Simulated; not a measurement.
# WH+ (septet): trial inputs and their diagnosis

2 inputs are run for WH+ (septet) as typed; the log has to tell whether the result can be used and what must change.

Method: the settings change from run to run; program: unnamed code, Gaussian basis.

8 further runs of the same task are left out: 2 for a known fault of the program, 2 that didn't finish, 4 set aside as unsound or not needed.

**1. The system**

The geometry is a PBE0/def2-TZVP stationary point (not a proven minimum) of the parent state, kept for this charge and spin. No spin-orbit coupling is included. Elements past krypton take def2 core potentials.

2 atoms, charge 1, spin multiplicity 7.

Atoms are counted from 1 here; the program's logs count them from 0.

Bond lengths: W1–H2 1.690 Å.

**2. Input 1**

The input, in.yaml:

```yaml
crystal:
  periodic: [false, false, false]
  atoms:
    - {symbol: W, position_ang: [0.000000, 0.000000, 0.000000]}
    - {symbol: H, position_ang: [0.000000, 0.000000, 1.689800]}
basis:
  gaussian: {orbitals: def2-mTZVP}
total_charge: 1
magnetization: {spin_polarized: false, initial_magnetization: 6}
hamiltonian: {pseudopotentials: {relativity: none}}
correlation: {method: sc_nevpt2, electrons: valence}
```

The run is started by

```sh
dft run in.yaml --threads 1 --pin off --events-out ev --progress --plain --max-ram 2393MiB
```

What it wrote:

```text
Error: this correlation method needs an active space: name one as the reference
```

Wall time 0.03 s (1 thread of Arm Neoverse V2, shared host).

Diagnosis: The run was refused. This method needs an active space and has none. Fix: add an active_space block.

**3. Input 2**

The input, in.yaml:

```yaml
crystal:
  periodic: [false, false, false]
  atoms:
    - {symbol: W, position_ang: [0.000000, 0.000000, 0.000000]}
    - {symbol: H, position_ang: [0.000000, 0.000000, 3.193215]}
basis:
  gaussian: {orbitals: def2-TZVP, fitting: {mean_field: def2-universal-jkfit}}
total_charge: 1
magnetization: {spin_polarized: true, initial_magnetization: 6}
correlation: {method: ccsd, electrons: all}
output: {forces: true}
```

The command is unchanged.

What it wrote, cut to the lines that bear on the results:

```text
Functional definition: HF
  name "HF"
  cite "Fock, Z. Phys. 61, 126 (1930) doi:10.1007/BF01340294"
  parent pbe
[...]
245 factors; integrals over basis functions are off by at most 1.2e0 eV
[...]
mean field -1812.32725529 eV, -66.6017981924 hartree, gradient 1.1e-6 eV, S^2 12.004817; 20 other end points of the search recorded, 0 dependent functions left out
determinant -1812.32725529 eV, -66.6017981924 hartree, with singles and doubles -1817.78812663 eV, -66.8024815125 hartree
determinant -1812.25886395 eV, -66.5992848571 hartree, with singles and doubles -1817.71883133 eV, -66.7999349574 hartree
determinant -1812.25503382 eV, -66.5991441024 hartree, with singles and doubles -1817.71526154 eV, -66.7998037700 hartree
determinant -1811.87868105 eV, -66.5853133930 hartree, with singles and doubles -1817.17390434 eV, -66.7799092599 hartree
determinant -1812.32725529 eV, -66.6017981924 hartree, with singles and doubles -1817.83363645 eV, -66.8041539678 hartree
determinant -1812.25886395 eV, -66.5992848571 hartree, with singles and doubles -1817.76351232 eV, -66.8015769534 hartree
determinant -1812.25503382 eV, -66.5991441024 hartree, with singles and doubles -1817.75974782 eV, -66.8014386105 hartree
reference -1812.32725529 eV, -66.6017981924 hartree; 10, 4 occupied and 36, 42 virtual orbitals, 245 factors
second order -5.40751606 eV of doubles, -0.00000000 eV of singles
cycle   1  -5.50638157 eV  change   -4.0e-7 eV  update   2.4e-6
[...]
cycle   9  -5.50638151 eV  change   -2.4e-8 eV  update   3.2e-8
[...]
Total energy: -1817.83363680 eV, -66.8041539807 hartree
Atom 0 at     0.000000     0.000000     0.000000 Å, force    -0.000000     0.000000     0.046298 eV/Å
Atom 1 at     0.000000     0.000000     3.193215 Å, force     0.000000    -0.000000    -0.046298 eV/Å
Dipole moment:     0.000000    -0.000000     0.083491 e Å
```

Run time: 6.5 s. Hardware: 1 thread of Arm Neoverse V2, shared host.

What is wrong: The run converged, which proves nothing about the input. The coordinates are scaled by the bohr-ångström factor. The shortest distance is 3.19 Å, against 1.69 Å in the geometry of step 1. Its energy belongs to another geometry. Cure: restore the coordinates in ångström.

**4. Summary**

```csv
input,level,ended,cause,time
1,'sc_nevpt2'/def2-mTZVP,refused,this method needs an active space and has none,0.03 s
2,CCSD on UHF/def2-TZVP,converged,the coordinates are scaled by the bohr-ångström factor,6.5 s
```

1 refused, 1 converged. The input that converges on a wrong geometry or spin is the dangerous one: no error points at it, so geometry and ⟨S²⟩ have to be checked.
